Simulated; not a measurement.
# Pb (Lead) (111): surface energy and levels

Aim: for Pb (Lead), find the bulk's equilibrium cell, then cut the (111) surface, relax it and get its surface energy and levels.

Computed with an electronic-structure code (DFT PBE, scalar-relativistic, plane waves, PAW, unless a step's input says otherwise).

**What is known from experiment.**

Face-centred cubic lead: measured values for comparison with calculation

The experimental lattice constant is quoted as 4.95 Å [5] and the nearest-neighbour distance as 3.5 Å [7]; the two agree geometrically. The former matches the usual room-temperature constant, which thermal expansion and zero-point motion put roughly 0.04 Å above that of a static lattice.

X-ray photoemission places Pb 4f₇/₂ at 136.86 eV below the Fermi level in a sputter-cleaned foil [1], and at 136.9 eV in a film of nominally 8 nm on the carbon buffer layer of SiC, at room temperature [2]. The film's 4f spin-orbit splitting is 4.86 eV [2], a direct check on the treatment of the core. In a partly oxidised Sn-Pb deposit on silicon, the metallic components lie at 136.9 and 141.9 eV, with C 1s set to 284.5 eV [3]. Their separation of 5.0 eV is a less suitable reference for pure lead, since the deposit is mixed and its spectrum also holds oxide components.

Tunnelling at 2.1 K between a silver-capped lead tip and film shows strong-coupling features at 4.5 and 8.5 meV, measured from the gap edge at 2Δ and matched to transverse and longitudinal phonons [4]. They are best set beside peaks in the phonon density of states, not single modes.

The superconducting transition lies at about 7.24 K in the resistance of a 200 nm film [9], and is quoted as 7.2 K for elemental lead at ambient pressure [5]. The specific-heat jump of 44.6 ± 0.5 mJ/mol/K comes from AC calorimetry in a pressure cell, which the source calls semi-quantitative because of the pressure medium and addenda [5]. The stated error is therefore no measure of absolute accuracy, and the value lies below the 52.9 to 57.5 mJ/mol/K that the source cites from the literature, which are the better reference.

The resistivity of a 50 nm film rises by 27.8 μΩ cm between 7 and 300 K, against a published bulk value of 21 μΩ cm [6]; it is a doubtful test of bulk transport.

Photoemission below 70 K from films on Bi-terminated Si(111) gives in-plane quantum-well masses of 2.75, 3.17 and 2.09 mₑ at 10, 12 and 19 monolayers; the 12-layer state lies 690 meV below the Fermi level [8]. These call for slab calculations that include the interface.

Sources

[1] "Unusual Valence State in the Antiperovskites Sr$_3$SnO and Sr$_3$PbO Revealed by X-ray Photoelectron Spectroscopy" (2019, arXiv:1909.12270)
[2] "Momentum microscopy of Pb-intercalated graphene on SiC: charge neutrality and electronic structure of interfacial Pb" (2022, arXiv:2204.07650)
[3] "Sn/Pb ratio variation in spherical structures deposited on silicon surface using plasma focus" (2023, doi:10.1016/j.heliyon.2023.e17098)
[4] "Josephson scanning tunneling microscopy: A local and direct probe of the superconducting order parameter" (2009, arXiv:0909.3112)
[5] "Use of Cernox thermometers in AC specific heat measurements under pressure" (2019, arXiv:1901.05089)
[6] "Vortex configurations in a Pb/Cu microdot with a 2x2 antidot cluster" (1998, arXiv:cond-mat/9806072)
[7] "On the floating of the topological surface state on top of a thick lead layer: The case of the Pb/Bi2Se3 interface" (2023, arXiv:2308.13316)
[8] "Controlling the effective mass of quantum well states in Pb/Si(111) by interface engineering" (2010, arXiv:1010.5371)
[9] "Experimental verification of contact-size estimates in point-contact spectroscopy on superconductor/ferromagnet heterocontacts" (2012, arXiv:1209.2821)

This is context; the session makes no direct comparison.

### 1 The system as given

The structure is cubic, space group Fm-3m (No. 225). The conventional cell has a = 4.950 Å, b = 4.950 Å, c = 4.950 Å, α = 90.00°, β = 90.00°, γ = 90.00°. Pb (site symmetry m-3m) is surrounded by 12 Pb at 3.50 Å.

Structure file:

```
CELL_PARAMETERS angstrom
0.00000 2.47502 2.47502
2.47502 0.00000 2.47502
2.47502 2.47502 0.00000
ATOMIC_POSITIONS crystal
Pb 0.00000 0.00000 0.00000
```

Source of the structure: the Crystallography Open Database.

### 2 Quick check of gap, pressure and forces

input.yaml reads:

```yaml
crystal:
  lattice:
    - [0.0, 2.47502, 2.47502]
    - [2.47502, 0.0, 2.47502]
    - [2.47502, 2.47502, 0.0]
  atoms:
    - { symbol: Pb, position: [0.0, 0.0, 0.0] }
basis:
  ecutwfc: 420
kpoints:
  mp_grid: { grid: [6, 6, 6] }
hamiltonian:
  xc: pbe
scf:
  occupations: { method: gaussian, width: 0.1 }
output:
  forces: true
  stress: true
  eigenvalues: true
```

On the command line:

```
dft run input.yaml --threads 1 --pin off --max-ram 2560MiB --backend cpu --events-out ev --progress --plain --runs-dir out
```

Output (excerpt; [...] marks lines left out):

```text
[...]
SCF converged after 6 iterations
Free energy (F): -11906.303126 eV
[...]
E sigma→0 (E₀):  -11906.300582 eV
Entropy (-TS):   -0.005088 eV (-5.088 meV/atom)
Fermi energy:    11.109777 eV
[...]
--- Forces (eV/Å), atoms counted from 1 ---
  atom   1  Pb    -0.00000000     0.00000000     0.00000000
[...]
--- Stress (GPa, compression-positive) ---
        3.290911      -0.000000      -0.000000
        0.000000       3.290911       0.000000
        0.000000      -0.000000       3.290911
  P = ⅓ Tr σ = 3.2909 GPa (32.909 kbar)
--- Band table (eV; the first three rows and the last of 16) ---
  k-point 0: bands = ["-6.0878", "-6.0878", "-6.0878", "-5.9514", "-5.9514", "-0.7706", "18.3957", "18.3957", "18.3957", "20.7233", "22.3383"]
[...]
```

It took 0.54 s on 1 thread of Arm Neoverse V1, shared host; peak memory 0.25 GiB.

The probe gives pressure 3.3 GPa, largest force 0.00 eV/Å, gap on this mesh none (metal). The gap decides the next run's mesh: 14×14×14 points.

### 3 Relaxing cell and atoms

Changes to input.yaml since step 2:

```diff
@@ -10,3 +10,3 @@
 kpoints:
-  mp_grid: { grid: [6, 6, 6] }
+  mp_grid: { grid: [14, 14, 14] }
 hamiltonian:
@@ -19 +19,10 @@
   eigenvalues: true
+  write_density: true
+  write_potential: true
+  elf: true
+  volumetric_format: npy
+relax:
+  adjacent_minimum: "off"
+  f_tol: 0.005
+  max_steps: 80
+  cell: { stress_tol: 0.05 }
```

On the command line:

```
dft run input.yaml --threads 1 --pin off --max-ram 2560MiB --backend cpu --events-out ev --progress --plain --runs-dir out
```

Output:

```text
Warning: RAYON_NUM_THREADS=1 ignored (pool sized by the plan → 1); use --threads N
Engine: dft, aarch64-unknown-linux-gnu
Pseudopotentials: kind: paw
Pseudopotential: Pb, paw, valence charge 14, recommended cutoff 420 eV (normal), Pb.paw
Functional definition: PBE
  parameter kappa = 0.804
  parameter beta = 0.06672455060314922
  exchange = pbe_x(kappa = kappa, mu = beta*pi^2/3)
  correlation = pbe_c(beta = beta)
Crystal: 1 atoms, lattice volume = 30.323 Å³
Basis set: ecut = 420 eV, 609 PW (Γ), exchange–correlation on 48×48×48 points (8 copies of the dense FFT grid, shifted against one another)
Bands: 11, of which v1, the nominal top of the filled ones, is band 7 counted from 1 (6 counted from 0)
Symmetry: 48 space group operations
Space group: Fm-3m (ITA 225), of the structure as read, at distance tolerance 3.1e-5 Å
k-points: 104 of 2744
Non-local potential: Pb, projectors of the file, l = 0: 2, l = 1: 2, l = 2: 2, l = 3: 2
PAW form: soft (Blöchl's): semilocal exchange-correlation on the pseudo side does not see the compensation charge
PAW one-centre angular grid: Pb, 590 points (default); XC on 64 Gauss nodes
Initial density: superposition of atomic densities (neutral atoms: chi_scale 0, normalization atom), corrected by the library's trained network
Initial wavefunctions: pseudopotential atomic-orbital guess
Functional: x = pbe(κ = 0.804, μ = 0.2195149727645171), c = pbe(β = 0.06672455060314922)
SCF iter   1: F=—  HF=-11906.407572 eV  |F-HF|=—  |Δ(HF+E_count)|=         —  Δρ=5.33e-4  dr2=4.92e-5  ethr=1.77e-3  ⟨swp⟩=5.6  Hψ=7520  notcnv=0
preconditioner: auto → none  [metal: Δε(μ)=0.140 eV  Ē_g=19.955 eV  σ=0.100 eV  W_gap=0.49  n_scr=8 (ndim 8)  ℏωp=25.2 eV  f_vac=0.000  D(μ)=0.43/eV (n_scr^D=0)  sad-step TF]
SCF iter   2: F=—  HF=-11906.407159 eV  |F-HF|=—  |Δ(HF+E_count)|=   4.14e-4  Δρ=4.57e-4  dr2=2.77e-5  ethr=3.52e-7  ⟨swp⟩=2.5  Hψ=2944  notcnv=0
SCF iter   3: F=—  HF=-11906.407171 eV  |F-HF|=—  |Δ(HF+E_count)|=   1.26e-5  Δρ=1.21e-4  dr2=2.05e-6  ethr=1.98e-7  ⟨swp⟩=3.0  Hψ=1877  notcnv=0
SCF iter   4: F=—  HF=-11906.407174 eV  |F-HF|=—  |Δ(HF+E_count)|=   2.90e-6  Δρ=2.40e-5  dr2=1.94e-7  ethr=1.47e-8  ⟨swp⟩=2.0  Hψ=1320  notcnv=0
iter 5 did not close the SCF: its close was put off for the readings that it lacked (scf_convergence_deferred on its scf_iter line)
SCF iter   5: F=-11906.407174 eV  HF=-11906.407174 eV  |F-HF|=7.90e-9  |Δ(HF+E_count)|=   6.03e-8  Δρ=5.00e-6  dr2=7.16e-9  ethr=1.38e-9  ⟨swp⟩=2.0  Hψ=1808  notcnv=0
SCF iter   6: F=-11906.407174 eV  HF=-11906.407174 eV  |F-HF|=3.13e-10  |Δ(HF+E_count)|=   3.28e-9  Δρ=8.83e-7  dr2=2.50e-10  ethr=5.11e-11  ⟨swp⟩=6.8  Hψ=7177  notcnv=0
SCF 1 converged in 6 iterations: F = -11906.407174 eV  dr2 = 2.50e-10
relax step   1: F+E_penalty+E_count = -11906.40717414 eV  Δ(F+E_penalty+E_count) = +0.000e0 eV  max|allowed force component| = 0.000e0 eV/Å  Δτ_max = 0.0000 Å  P = +2.446 GPa  Ω = 30.323 Å³  (6 SCF iters, dr2 threshold 1.00e-7 eV, accepted)
Crystal: 1 atoms, lattice volume = 32.044 Å³
Initial density: handed on by an earlier stage of this run
Initial wavefunctions: those handed on with the density
iter 1 solved again at ethr=5.10e-7 eV; its pass at ethr=3.10e-3 eV (dr2=7.14e-5 eV) is discarded
SCF iter   1: F=—  HF=-11906.419246 eV  |F-HF|=—  |Δ(HF+E_count)|=         —  Δρ=5.89e-4  dr2=1.23e-4  ethr=5.10e-7  ⟨swp⟩=2.2  Hψ=10963  notcnv=0
eigensolver tolerance schedule calibrated: the retry pair's looser diagonalisation under-reported the residual by θ = 0.42 (0.11/decade); ethr = c·dr2/N_el runs at the constant in force after the calibration composes with the one it found (an armed cap, an earlier calibration), c = 8.2e-2
preconditioner: auto → none  [metal: Δε(μ)=0.052 eV  Ē_g=19.705 eV  σ=0.100 eV  W_gap=0.27  n_scr=8 (ndim 8)  ℏωp=24.5 eV  f_vac=0.000  D(μ)=0.46/eV (n_scr^D=0)]
SCF iter   2: F=—  HF=-11906.419219 eV  |F-HF|=—  |Δ(HF+E_count)|=   2.70e-5  Δρ=2.65e-4  dr2=1.14e-5  ethr=5.10e-7  ⟨swp⟩=2.0  Hψ=1862  notcnv=0
SCF iter   3: F=—  HF=-11906.419227 eV  |F-HF|=—  |Δ(HF+E_count)|=   8.19e-6  Δρ=1.13e-4  dr2=2.07e-6  ethr=6.70e-8  ⟨swp⟩=1.5  Hψ=1196  notcnv=0
SCF iter   4: F=-11906.419229 eV  HF=-11906.419229 eV  |F-HF|=6.62e-10  |Δ(HF+E_count)|=   1.97e-6  Δρ=2.51e-6  dr2=1.71e-9  ethr=5.85e-10  ⟨swp⟩=7.3  Hψ=8236  notcnv=0
SCF 2 converged in 4 iterations: F = -11906.419229 eV  dr2 = 1.71e-9
relax step   2: F+E_penalty+E_count = -11906.41922919 eV  Δ(F+E_penalty+E_count) = -1.206e-2 eV  max|allowed force component| = 0.000e0 eV/Å  Δτ_max = 0.0000 Å  P = -0.023 GPa  Ω = 32.044 Å³  energy of the carried Pulay correction = -2.373e-4 eV  (4 SCF iters, dr2 threshold 1.00e-7 eV, accepted)
Initial wavefunctions: pseudopotential atomic-orbital guess (no wavefunctions were taken with the density)
iter 1 solved again at ethr=4.71e-8 eV; its pass at ethr=3.10e-3 eV (dr2=6.59e-6 eV) is discarded
SCF iter   1: F=—  HF=-11906.419470 eV  |F-HF|=—  |Δ(HF+E_count)|=         —  Δρ=8.77e-5  dr2=4.53e-7  ethr=4.71e-8  ⟨swp⟩=3.1  Hψ=10865  notcnv=0
preconditioner: auto → none  [metal: Δε(μ)=0.051 eV  Ē_g=19.689 eV  σ=0.100 eV  W_gap=0.27  n_scr=8 (ndim 8)  ℏωp=24.5 eV  f_vac=0.000  D(μ)=0.46/eV (n_scr^D=0)]
SCF iter   2: F=—  HF=-11906.419473 eV  |F-HF|=—  |Δ(HF+E_count)|=   2.91e-6  Δρ=4.01e-5  dr2=7.44e-8  ethr=3.24e-9  ⟨swp⟩=2.5  Hψ=1909  notcnv=0
SCF iter   3: F=—  HF=-11906.419474 eV  |F-HF|=—  |Δ(HF+E_count)|=   7.49e-7  Δρ=8.55e-6  dr2=3.33e-9  ethr=5.32e-10  ⟨swp⟩=2.4  Hψ=1339  notcnv=0
SCF iter   4: F=—  HF=-11906.419474 eV  |F-HF|=—  |Δ(HF+E_count)|=   3.58e-8  Δρ=6.70e-7  dr2=4.32e-11  ethr=2.38e-11  ⟨swp⟩=2.4  Hψ=1820  notcnv=0
SCF iter   5: F=-11906.419474 eV  HF=-11906.419474 eV  |F-HF|=5.46e-12  |Δ(HF+E_count)|=  1.29e-10  Δρ=1.46e-8  dr2=1.71e-14  ethr=1.00e-12  ⟨swp⟩=6.6  Hψ=5460  notcnv=0
SCF 3 converged in 5 iterations: F = -11906.419474 eV  dr2 = 1.71e-14
relax step   3: F+E_penalty+E_count = -11906.41947399 eV  Δ(F+E_penalty+E_count) = -2.448e-4 eV  max|allowed force component| = 0.000e0 eV/Å  Δτ_max = 0.0000 Å  P = -0.023 GPa  Ω = 32.044 Å³  stress off target by 2.28e-2 GPa  SCF on the basis re-selected at this cell (its energy is not comparable with the rows above)  (5 SCF iters)
basis re-selected at this cell: Δ(F+E_penalty+E_count) = -2.448e-4 eV, ΔP = -0.000 GPa vs the last step (what re-selecting the basis moved, of the pressure what is left beyond the Pulay correction that the steps carried, after the strain that the cell walked since its last selection, with what the two solves' SCF thresholds leave and, on support functions, any second-order correction that the steps lacked; it is no measure of the basis error at this ecutwfc). This SCF's stress stands 2.28e-2 GPa from its target on what of the cell is left free (relax.cell.stress_tol is 5.00e-2 GPa) and its largest allowed force component is 0.00e0 eV/Å (relax.f_tol is 5.00e-3 eV/Å): within both
SCF converged after 5 iterations
Free energy (F): -11906.419474 eV
Harris-Foulkes:  -11906.419474 eV  (|F-HF|=5.46e-12)
Internal energy: -11906.417184 eV  (E = F + TS)
E sigma→0 (E₀):  -11906.418329 eV
Entropy (-TS):   -0.002290 eV (-2.290 meV/atom)
Fermi energy:    10.174373 eV
--- Per-component energies (eV) ---
  E_band       = -47.309743
  E_kinetic    = 288.304621
  E_local      = -1051.637750  (includes V_loc(G=0)·N_el)
  E_nonlocal   = 349.507751
  E_hartree    = 416.579398
  E_xc         = -220.563407
  E_vxc        = -132.189302  (∫ρ·V_xc dr)
  E_paw        = -10405.386217  (= ΣΔE_a)
  E_vpaw       = -334.453905  (= ΣTr[D̂ρ^β])
  E_aug_tail   = 0.000048  (compensation charges beyond the density's cutoff)
  E_ewald      = -1283.221628
  E_smearing   = -0.002290  (= −TS)
  E_closure    = -0.000000  (closes the sum)
  Σ components = -11906.419474   (vs F -11906.419474, Δ=0.00e0)
--- Forces (eV/Å), atoms counted from 1 ---
  atom   1  Pb     0.00000000     0.00000000    -0.00000000
  max |Σ_I F_I| component: 6.57e-32 eV/Å
--- Stress (GPa, compression-positive) ---
       -0.022849       0.000000       0.000000
        0.000000      -0.022849       0.000000
        0.000000       0.000000      -0.022849
  P = ⅓ Tr σ = -0.0228 GPa (-0.228 kbar)
--- Band table (eV; the first three rows and the last of 104) ---
  k-point 0: bands = ["-6.8759", "-6.8759", "-6.8759", "-6.7580", "-6.7580", "-1.2175", "17.1577", "17.1577", "17.1577", "19.8791", "20.8171"]
  k-point 1: bands = ["-6.8759", "-6.8696", "-6.8696", "-6.7584", "-6.7584", "-1.1248", "16.0237", "17.0417", "17.0417", "19.6023", "21.3958"]
  k-point 2: bands = ["-6.8762", "-6.8553", "-6.8553", "-6.7560", "-6.7560", "-0.8471", "13.9663", "16.7465", "16.7465", "19.2434", "22.3509"]
  k-point 103: bands = ["-6.8665", "-6.8659", "-6.7776", "-6.7121", "-6.6139", "3.4751", "8.4461", "9.4048", "10.5314", "20.0084", "20.9482"]
--- Relaxed structure (2 steps of the walk, 2 accepted, 1 SCFs on fresh bases) ---
  F+E_penalty+E_count = -11906.41947399 eV   max|allowed force component| = 0.000e0 eV/Å   (the final SCF, on the basis selected at the relaxed cell)
  cell:  # Å, volume = 32.0441 Å³
    - [-2.6750703172701844e-34, 2.5209979028660476, 2.5209979028660476]
    - [2.5209979028660476, 5.477524935362759e-34, 2.5209979028660476]
    - [2.5209979028660476, 2.5209979028660476, 7.643058049343389e-35]
  atoms:
    - { symbol: Pb, position: [0.0, 0.0, 0.0] }
```

Run time: 7.9 s. Hardware: 1 thread of Arm Neoverse V1, shared host; peak memory 0.32 GiB.

The steps of the relaxation:

```csv
step,energy from step 1 (eV/cell),largest force component (eV/Å),pressure (GPa),volume (Å³)
1,0.0000,0.0000,2.45,30.32
2,-0.0121,0.0000,-0.02,32.04
3,-0.0123,0.0000,-0.02,32.04
```

Step 1 is the start. Step 3 repeats the geometry before it on a plane-wave basis chosen anew for that cell, so its energy need not be comparable with the rows above.

Lengths and angles in the start's conventional setting:

|  | before | after | change |
| --- | --- | --- | --- |
| a (Å) | 4.950 | 5.042 | +1.9 % |
| b (Å) | 4.950 | 5.042 | +1.9 % |
| c (Å) | 4.950 | 5.042 | +1.9 % |
| volume (Å³/atom) | 30.32 | 32.04 | +5.7 % |
| shortest distance (Å) | 3.500 | 3.565 | +1.9 % |
| space group (0.01 Å) | Fm-3m | Fm-3m | same |

The run keeps the 48 symmetry operations of the start, so it could not have lowered the symmetry.

Axes a, b and c in the maps are those of this run's conventional cell (a, b, c = 5.042, 5.042, 5.042 Å).

Density in a lattice plane of the grid's cell (edges 5.04 and 5.04 Å, at 0.000 of the third edge), which holds Pb.

Ten even steps from ' ' (0.04 e/Å³) to '@' (10.34 e/Å³):
```
##**==::..                              ..::==**
==--::..                                  ..::--
......                                      ....
                                                
                                                
                                                
                    ..........                  
                  ..::--==--::..                
                ..::==**##**==::..              
                ..::++%%@@%%++::..              
                ..::==**##**==::..              
                  ..::--==--::..                
                    ..........                  
                                                
                                                
                                                
......                                      ....
==--::..                                  ..::--
##**==::..                              ..::==**
@@%%++::..                              ..::++%%
```
Columns run along the first of these edges and rows up along the second, over one cell in 24 and 20 even steps from the bottom left corner. Atoms in the plane (fractional): Pb at (0.00, 0.00), Pb at (0.50, 0.50).

ELF in the same plane.

Ten even steps from '0' (0.00) to '9' (0.41):
```
002799865322222356899720
346998764333333346789964
899998654444444445689999
999876545566666554567899
888765556788888765556788
666554567899999876545566
444445689999899998654444
333346789964346998764333
222356899720002799865322
222357899510001599875322
222356899720002799865322
333346789964346998764333
444445689999899998654444
666554567899999876545566
888765556788888765556788
999876545566666554567899
899998654444444445689999
346998764333333346789964
002799865322222356899720
001599875322222357899510
```
Columns run along the first of these edges and rows up along the second, over one cell in 24 and 20 even steps from the bottom left corner. Atoms in the plane (fractional): Pb at (0.00, 0.00), Pb at (0.50, 0.50).

Both are smooth fields of the valence electrons: close to the nuclei they are not physical.

(Part 1 of 3 ends here.)
